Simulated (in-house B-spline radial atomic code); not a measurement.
# Cf¹¹⁺: excited configurations

Wanted: excitation energies of Cf¹¹⁺ as differences of total energies (ΔSCF).

Program: in-house B-spline radial atomic code version 1. Level of theory: Dirac-Hartree-Fock, average of configuration, Fermi nucleus, basis-set limit. These are calculated values, not measurements, unless marked.

## 1. What is computed

| Item | Value |
| --- | --- |
| element | californium (Z = 98) |
| charge | +11 |
| electrons | 87 |
| configuration | [Xe] 4f14 5d10 5f5 6s2 6p2 |
| Hamiltonian | Dirac-Coulomb |
| nucleus | Fermi, rms radius 5.843 fm |

Outer shells as boxes (Hund's rule):

[Xe] 4f14 5d10 5f5 6s2 6p2
```
[Xe] core
4f [↑↓][↑↓][↑↓][↑↓][↑↓][↑↓][↑↓]
5d [↑↓][↑↓][↑↓][↑↓][↑↓]
5f [↑ ][↑ ][↑ ][↑ ][↑ ][  ][  ]
6s [↑↓]
6p [↑ ][↑ ][  ]
```

The boxes draw the filling by Hund's rule, which heavy ions in jj coupling don't follow; these runs average over all states of the configuration.

The run's settings:

```ini
Z = 98
electrons = 87.0
configuration = [Xe] 4f14 5d10 5f5 6s2 6p2
hamiltonian = dirac
method = hf
spin_polarised = False
nucleus = fermi
rms_radius = 5.843482606682491
mass_number = 251
atomic_mass = 251.079587171
speed_of_light = 137.035999084
```

This reference run was done before. Its total energy is -33027.429509 hartree, and its levels are (the highest eight at most):

```tsv
orbital	occupation	energy (eV)	<r> (bohr)
5p3/2	4	-455.05	0.6833
5d3/2	4	-332.66	0.7404
5d5/2	6	-319.14	0.7649
6s1/2	2	-225.67	1.184
6p1/2	0.666667	-198.92	1.258
5f5/2	2.14286	-185.82	0.9303
5f7/2	2.85714	-183.71	0.9440
6p3/2	1.33333	-177.47	1.394
```

## 2. [Xe] 4f13 5d10 5f5 6s2 6p2 9g1

Settings: those of step 1 with these lines changed.

```diff
@@ -2,3 +2,3 @@
 electrons = 87.0
-configuration = [Xe] 4f14 5d10 5f5 6s2 6p2
+configuration = [Xe] 4f13 5d10 5f5 6s2 6p2 9g1
 hamiltonian = dirac
```

From the run's result record (rounded, not every field):

```text
{
  "status": "converged",
  "iterations": 10,
  "energy [hartree]": {"total": -33001.6483843, "kinetic": 41878.3767994, "nuclear": -85840.0886139, "coulomb": 11470.0045313, "exact_exchange": -509.941101073},
  "breit [hartree]": {"gaunt": 53.05131, "retardation": -5.550646, "frequency_dependence": -1.368313},
  "qed [hartree]": {"self_energy": 44.87816, "uehling": -12.39271, "wichmann_kroll": 0.7058959},
  "recoil [hartree]": 0.03969108,
  "total_with_corrections [hartree]": -32922.2849946,
  "orbitals [hartree, bohr; first row names the columns]": [
    ["name", "occ", "eps", "<r>"],
    ["1s1/2", 2.0, -5005.7965, 0.0124],
    ["2s1/2", 2.0, -972.68065, 0.051149],
    ["2p1/2", 2.0, -939.42594, 0.041068],
    ["2p3/2", 4.0, -745.73756, 0.052114],
    ["3s1/2", 2.0, -260.45555, 0.13347],
    ["3p1/2", 2.0, -245.27116, 0.12501],
    ["3p3/2", 4.0, -199.47275, 0.14468],
    ["3d3/2", 4.0, -175.94485, 0.12447],
    ["3d5/2", 6.0, -167.0779, 0.13017],
    ["4s1/2", 2.0, -76.790256, 0.28769],
    ["4p1/2", 2.0, -69.753403, 0.28505],
    ["4p3/2", 4.0, -57.189493, 0.32142],
    ["4d3/2", 4.0, -46.092282, 0.31552],
    ["4d5/2", 6.0, -43.816471, 0.32616],
    ["5s1/2", 2.0, -24.035089, 0.58552],
    ["5p1/2", 2.0, -21.039375, 0.60369],
    ["5p3/2", 4.0, -17.753206, 0.67495],
    ["4f5/2", 5.5714, -29.306094, 0.30928],
    ["4f7/2", 7.4286, -28.687764, 0.31431],
    ["5d3/2", 4.0, -13.196751, 0.72743],
    ["5d5/2", 6.0, -12.677529, 0.75089],
    ["5f5/2", 2.1429, -7.6615522, 0.89444],
    ["5f7/2", 2.8571, -7.5747715, 0.90721],
    ["6s1/2", 2.0, -8.9598336, 1.1587],
    ["6p1/2", 0.66667, -7.9448325, 1.2264],
    ["6p3/2", 1.3333, -7.1016681, 1.3558],
    ["9g7/2", 0.44444, -0.97946261, 8.273],
    ["9g9/2", 0.55556, -0.97920215, 8.2768]
  ],
  "sum_r [bohr^k]": {"-1": 876.1659, "1": 42.72018, "2": 103.1755},
  "energy_minus_base [hartree]": 25.781125,
  "energy_minus_base_with_corrections [hartree]": 25.7913241
}
```

Wall time 3.4 s (1 thread, shared host).

energy_minus_base is the energy less that of the reference run.

Radial density 4πr²n(r) and radial functions P(r) = rR(r):

```tsv
r (bohr)	4πr²n	5f7/2	6p3/2	9g9/2
0.00198	70.27	0.0000	0.0070	0.0000
0.00328	110.6	0.0000	0.0167	0.0000
0.00543	147.8	0.0000	0.0384	0.0000
0.00900	156.4	0.0001	0.0818	0.0000
0.0149	138.2	0.0009	0.1526	0.0000
0.0247	159.4	0.0053	0.2209	0.0000
0.0409	192.0	0.0273	0.1711	0.0001
0.0678	156.9	0.1138	-0.1129	0.0006
0.112	189.3	0.3417	-0.2996	0.0041
0.186	119.8	0.6219	0.1981	0.0203
0.308	125.6	0.3727	0.2833	0.0698
0.511	49.53	-0.6508	-0.6042	0.1662
0.846	31.01	-1.1699	0.2319	0.2404
1.40	6.450	-0.5784	1.0497	0.0574
2.32	0.2336	-0.0696	0.2710	-0.2464
3.85	0.08307	-0.0008	0.0055	0.2882
6.37	0.09132	0.0000	0.0000	-0.3024
10.6	0.1692	0.0000	0.0000	0.4115
17.5	3.579e-05	0.0000	0.0000	0.0060
29.0	1.766e-10	0.0000	0.0000	0.0000
```

On the record's full grid the radial density has clear maxima near r = 0.0070, 0.041, 0.11, 0.24, 3.9, 6.4, 11 bohr.

X-ray form factor of the spherical density:

```tsv
sinθ/λ (1/Å)	f (electrons)
0	87.000
0.1	84.271
0.2	79.360
0.3	72.695
0.4	65.634
0.6	53.371
0.8	44.483
1	38.032
1.4	28.893
1.8	22.265
2.5	15.492
4	9.932
6	5.675
```

## 3. [Xe] 4f14 5d9 5f5 6s2 6p2 7g1

Settings: those of step 2 with these lines changed.

```diff
@@ -2,3 +2,3 @@
 electrons = 87.0
-configuration = [Xe] 4f13 5d10 5f5 6s2 6p2 9g1
+configuration = [Xe] 4f14 5d9 5f5 6s2 6p2 7g1
 hamiltonian = dirac
```

From the record:

```text
{
  "status": "converged",
  "iterations": 10,
  "energy [hartree]": {"total": -33017.2428435, "kinetic": 41890.4361081, "nuclear": -85932.731035, "coulomb": 11537.2296658, "exact_exchange": -512.177582526},
  "breit [hartree]": {"gaunt": 53.03662, "retardation": -5.546865, "frequency_dependence": -1.367373},
  "qed [hartree]": {"self_energy": 44.87088, "uehling": -12.39146, "wichmann_kroll": 0.7058245},
  "recoil [hartree]": 0.03967975,
  "total_with_corrections [hartree]": -32937.8955372,
  "orbitals [hartree, bohr; first row names the columns]": [
    ["name", "occ", "eps", "<r>"],
    ["1s1/2", 2.0, -5004.8287, 0.0124],
    ["2s1/2", 2.0, -971.62758, 0.051146],
    ["2p1/2", 2.0, -938.39474, 0.041065],
    ["2p3/2", 4.0, -744.67999, 0.05211],
    ["3s1/2", 2.0, -259.29136, 0.13348],
    ["3p1/2", 2.0, -244.11563, 0.12501],
    ["3p3/2", 4.0, -198.3198, 0.14471],
    ["3d3/2", 4.0, -174.80146, 0.1245],
    ["3d5/2", 6.0, -165.93163, 0.13021],
    ["4s1/2", 2.0, -75.872157, 0.28836],
    ["4p1/2", 2.0, -68.839581, 0.28581],
    ["4p3/2", 4.0, -56.363666, 0.3225],
    ["4d3/2", 4.0, -45.272348, 0.31725],
    ["4d5/2", 6.0, -43.018993, 0.32808],
    ["5s1/2", 2.0, -23.608108, 0.58907],
    ["5p1/2", 2.0, -20.61467, 0.60785],
    ["5p3/2", 4.0, -17.388703, 0.68002],
    ["4f5/2", 6.0, -28.402842, 0.31191],
    ["4f7/2", 8.0, -27.793431, 0.31708],
    ["5d3/2", 3.6, -12.907761, 0.7343],
    ["5d5/2", 5.4, -12.4035, 0.75789],
    ["5f5/2", 2.1429, -7.4251245, 0.90944],
    ["5f7/2", 2.8571, -7.3421647, 0.9222],
    ["6s1/2", 2.0, -8.7946739, 1.1658],
    ["6p1/2", 0.66667, -7.7865872, 1.2345],
    ["6p3/2", 1.3333, -6.9543478, 1.3642],
    ["7g7/2", 0.44444, -1.6453385, 4.5202],
    ["7g9/2", 0.55556, -1.6451738, 4.5227]
  ],
  "sum_r [bohr^k]": {"-1": 877.1112, "1": 38.8053, "2": 48.76485},
  "energy_minus_base [hartree]": 10.1866658,
  "energy_minus_base_with_corrections [hartree]": 10.1807814
}
```

Wall time 3.5 s (1 thread, shared host).

## 4. Run with [Xe] 4f14 5d10 5f4 6s2 6p2 7g1

Settings: those of step 3 with these lines changed.

```diff
@@ -2,3 +2,3 @@
 electrons = 87.0
-configuration = [Xe] 4f14 5d9 5f5 6s2 6p2 7g1
+configuration = [Xe] 4f14 5d10 5f4 6s2 6p2 7g1
 hamiltonian = dirac
```

From the record:

```text
{
  "status": "converged",
  "iterations": 9,
  "energy [hartree]": {"total": -33022.3387912, "kinetic": 41895.755674, "nuclear": -85954.2238586, "coulomb": 11549.6216311, "exact_exchange": -513.492237648},
  "breit [hartree]": {"gaunt": 53.04983, "retardation": -5.548923, "frequency_dependence": -1.367374},
  "qed [hartree]": {"self_energy": 44.8702, "uehling": -12.39114, "wichmann_kroll": 0.7058064},
  "recoil [hartree]": 0.03967953,
  "total_with_corrections [hartree]": -32942.9807135,
  "orbitals [hartree, bohr; first row names the columns]": [
    ["name", "occ", "eps", "<r>"],
    ["1s1/2", 2.0, -5004.6045, 0.0124],
    ["2s1/2", 2.0, -971.41975, 0.051147],
    ["2p1/2", 2.0, -938.18148, 0.041066],
    ["2p3/2", 4.0, -744.47405, 0.052112],
    ["3s1/2", 2.0, -259.13297, 0.13349],
    ["3p1/2", 2.0, -243.95339, 0.12502],
    ["3p3/2", 4.0, -198.16326, 0.14471],
    ["3d3/2", 4.0, -174.63857, 0.1245],
    ["3d5/2", 6.0, -165.77096, 0.13021],
    ["4s1/2", 2.0, -75.73156, 0.28837],
    ["4p1/2", 2.0, -68.700012, 0.28582],
    ["4p3/2", 4.0, -56.224465, 0.32253],
    ["4d3/2", 4.0, -45.137723, 0.31696],
    ["4d5/2", 6.0, -42.884854, 0.32775],
    ["5s1/2", 2.0, -23.525341, 0.58988],
    ["5p1/2", 2.0, -20.547175, 0.60883],
    ["5p3/2", 4.0, -17.334799, 0.68114],
    ["4f5/2", 6.0, -28.260429, 0.31206],
    ["4f7/2", 8.0, -27.651216, 0.31723],
    ["5d3/2", 4.0, -12.809571, 0.73631],
    ["5d5/2", 6.0, -12.306833, 0.76017],
    ["5f5/2", 1.7143, -7.3857022, 0.91329],
    ["5f7/2", 2.2857, -7.3046958, 0.92616],
    ["6s1/2", 2.0, -8.7636033, 1.1686],
    ["6p1/2", 0.66667, -7.7584642, 1.2378],
    ["6p3/2", 1.3333, -6.9323197, 1.3679],
    ["7g7/2", 0.44444, -1.6389372, 4.5392],
    ["7g9/2", 0.55556, -1.638855, 4.5414]
  ],
  "sum_r [bohr^k]": {"-1": 877.3305, "1": 38.7133, "2": 48.75196},
  "energy_minus_base [hartree]": 5.09071804,
  "energy_minus_base_with_corrections [hartree]": 5.09560515
}
```

Run time: 3.3 s. Hardware: 1 thread, shared host.

## 5. Run with [Xe] 4f14 5d10 5f4 6s2 6p2 9p1

Settings: those of step 4 with these lines changed.

```diff
@@ -2,3 +2,3 @@
 electrons = 87.0
-configuration = [Xe] 4f14 5d10 5f4 6s2 6p2 7g1
+configuration = [Xe] 4f14 5d10 5f4 6s2 6p2 9p1
 hamiltonian = dirac
```

From the record:

```text
{
  "status": "converged",
  "iterations": 10,
  "energy [hartree]": {"total": -33022.4584815, "kinetic": 41896.0446303, "nuclear": -85950.3578453, "coulomb": 11545.3385184, "exact_exchange": -513.48378497},
  "breit [hartree]": {"gaunt": 53.0517, "retardation": -5.549202, "frequency_dependence": -1.367445},
  "qed [hartree]": {"self_energy": 44.87048, "uehling": -12.39118, "wichmann_kroll": 0.7058091},
  "recoil [hartree]": 0.03967917,
  "total_with_corrections [hartree]": -32943.0986385,
  "orbitals [hartree, bohr; first row names the columns]": [
    ["name", "occ", "eps", "<r>"],
    ["1s1/2", 2.0, -5004.6451, 0.0124],
    ["2s1/2", 2.0, -971.46349, 0.051147],
    ["2p1/2", 2.0, -938.22465, 0.041066],
    ["2p3/2", 4.0, -744.51795, 0.052112],
    ["3s1/2", 2.0, -259.18044, 0.13349],
    ["3p1/2", 2.0, -244.0006, 0.12502],
    ["3p3/2", 4.0, -198.21116, 0.14472],
    ["3d3/2", 4.0, -174.6856, 0.1245],
    ["3d5/2", 6.0, -165.8182, 0.13021],
    ["4s1/2", 2.0, -75.783615, 0.28837],
    ["4p1/2", 2.0, -68.75199, 0.28582],
    ["4p3/2", 4.0, -56.277165, 0.32254],
    ["4d3/2", 4.0, -45.189902, 0.31697],
    ["4d5/2", 6.0, -42.937236, 0.32776],
    ["5s1/2", 2.0, -23.580551, 0.58983],
    ["5p1/2", 2.0, -20.602008, 0.60876],
    ["5p3/2", 4.0, -17.388873, 0.68102],
    ["4f5/2", 6.0, -28.312131, 0.31207],
    ["4f7/2", 8.0, -27.703011, 0.31724],
    ["5d3/2", 4.0, -12.861955, 0.73608],
    ["5d5/2", 6.0, -12.358863, 0.75991],
    ["5f5/2", 1.7143, -7.4340578, 0.91233],
    ["5f7/2", 2.2857, -7.3528214, 0.92516],
    ["6s1/2", 2.0, -8.8089612, 1.1674],
    ["6p1/2", 0.66667, -7.8021906, 1.2359],
    ["6p3/2", 1.3333, -6.9732245, 1.3655],
    ["9p1/2", 0.33333, -1.8164088, 4.9222],
    ["9p3/2", 0.66667, -1.7291423, 5.1733]
  ],
  "sum_r [bohr^k]": {"-1": 877.2911, "1": 39.24884, "2": 53.63896},
  "energy_minus_base [hartree]": 4.97102778,
  "energy_minus_base_with_corrections [hartree]": 4.97768013
}
```

Wall time 3.6 s (1 thread, shared host).

## 6. Configuration [Xe] 4f14 5d9 5f5 6s2 6p2 7f1

Settings: those of step 5 with these lines changed.

```diff
@@ -2,3 +2,3 @@
 electrons = 87.0
-configuration = [Xe] 4f14 5d10 5f4 6s2 6p2 9p1
+configuration = [Xe] 4f14 5d9 5f5 6s2 6p2 7f1
 hamiltonian = dirac
```

From the record:

```text
{
  "status": "converged",
  "iterations": 10,
  "energy [hartree]": {"total": -33017.941588, "kinetic": 41891.1071935, "nuclear": -85939.4898321, "coulomb": 11542.6316648, "exact_exchange": -512.190614189},
  "breit [hartree]": {"gaunt": 53.03698, "retardation": -5.546933, "frequency_dependence": -1.36736},
  "qed [hartree]": {"self_energy": 44.87078, "uehling": -12.39144, "wichmann_kroll": 0.7058234},
  "recoil [hartree]": 0.03968071,
  "total_with_corrections [hartree]": -32938.5940546,
  "orbitals [hartree, bohr; first row names the columns]": [
    ["name", "occ", "eps", "<r>"],
    ["1s1/2", 2.0, -5004.7594, 0.0124],
    ["2s1/2", 2.0, -971.55747, 0.051146],
    ["2p1/2", 2.0, -938.3248, 0.041065],
    ["2p3/2", 4.0, -744.60987, 0.05211],
    ["3s1/2", 2.0, -259.22209, 0.13348],
    ["3p1/2", 2.0, -244.04623, 0.12501],
    ["3p3/2", 4.0, -198.25107, 0.14471],
    ["3d3/2", 4.0, -174.73224, 0.1245],
    ["3d5/2", 6.0, -165.86254, 0.13021],
    ["4s1/2", 2.0, -75.809144, 0.28837],
    ["4p1/2", 2.0, -68.776474, 0.28582],
    ["4p3/2", 4.0, -56.301815, 0.32251],
    ["4d3/2", 4.0, -45.210229, 0.31727],
    ["4d5/2", 6.0, -42.957209, 0.3281],
    ["5s1/2", 2.0, -23.552204, 0.5891],
    ["5p1/2", 2.0, -20.558949, 0.60787],
    ["5p3/2", 4.0, -17.333388, 0.68002],
    ["4f5/2", 6.0, -28.340386, 0.31193],
    ["4f7/2", 8.0, -27.731145, 0.3171],
    ["5d3/2", 3.6, -12.852305, 0.73424],
    ["5d5/2", 5.4, -12.348014, 0.75782],
    ["5f5/2", 2.1429, -7.3687236, 0.90872],
    ["5f7/2", 2.8571, -7.2857426, 0.92146],
    ["6s1/2", 2.0, -8.7375322, 1.1657],
    ["6p1/2", 0.66667, -7.7294861, 1.2346],
    ["6p3/2", 1.3333, -6.8974021, 1.3643],
    ["7f5/2", 0.42857, -2.3503442, 3.3889],
    ["7f7/2", 0.57143, -2.3391135, 3.4081]
  ],
  "sum_r [bohr^k]": {"-1": 877.1802, "1": 37.68019, "2": 38.05871},
  "energy_minus_base [hartree]": 9.48792124,
  "energy_minus_base_with_corrections [hartree]": 9.48226397
}
```

Run time: 3.8 s. Hardware: 1 thread, shared host.

## 7. Energies above the reference

| net move | configuration | energy above the reference (eV) | with Breit, QED, recoil (eV) | largest <r> (bohr) |
| --- | --- | --- | --- | --- |
| 5f → 9p | [Xe] 4f14 5d10 5f4 6s2 6p2 9p1 | 135.27 | 135.45 | 5.17 |
| 5f → 7g | [Xe] 4f14 5d10 5f4 6s2 6p2 7g1 | 138.53 | 138.66 | 4.54 |
| 5d → 7f | [Xe] 4f14 5d9 5f5 6s2 6p2 7f1 | 258.18 | 258.03 | 3.41 |
| 5d → 7g | [Xe] 4f14 5d9 5f5 6s2 6p2 7g1 | 277.19 | 277.03 | 4.52 |
| 4f → 9g | [Xe] 4f13 5d10 5f5 6s2 6p2 9g1 | 701.54 | 701.82 | 8.28 |

Quantum defects of the promoted electron, δ = n − ζ/√(−2ε) with ζ = 12 and ε its orbital energy in hartree:

| promotion | δ |
| --- | --- |
| 5f → 9p | 2.601 |
| 5f → 7g | 0.372 |
| 5d → 7f | 1.458 |
| 5d → 7g | 0.385 |
| 4f → 9g | 0.426 |

The lowest of them is 5f → 9p at 135.27 eV and the highest 4f → 9g at 701.54 eV. Koopmans' estimate of the ionisation threshold is 177.47 eV; 3 configurations exceed it by over 2 % and could autoionise. Of those tabulated, the defect is largest for 9p (2.60) and least for 7g (0.37): low angular momentum penetrates the core, high angular momentum stays outside it. Two partly filled shells share a symmetry and can mix in the average, which may lower the energy, for: 5f → 9p; 5d → 7f; 4f → 9g. These are averages over configurations, without correlation, not spectroscopic levels.
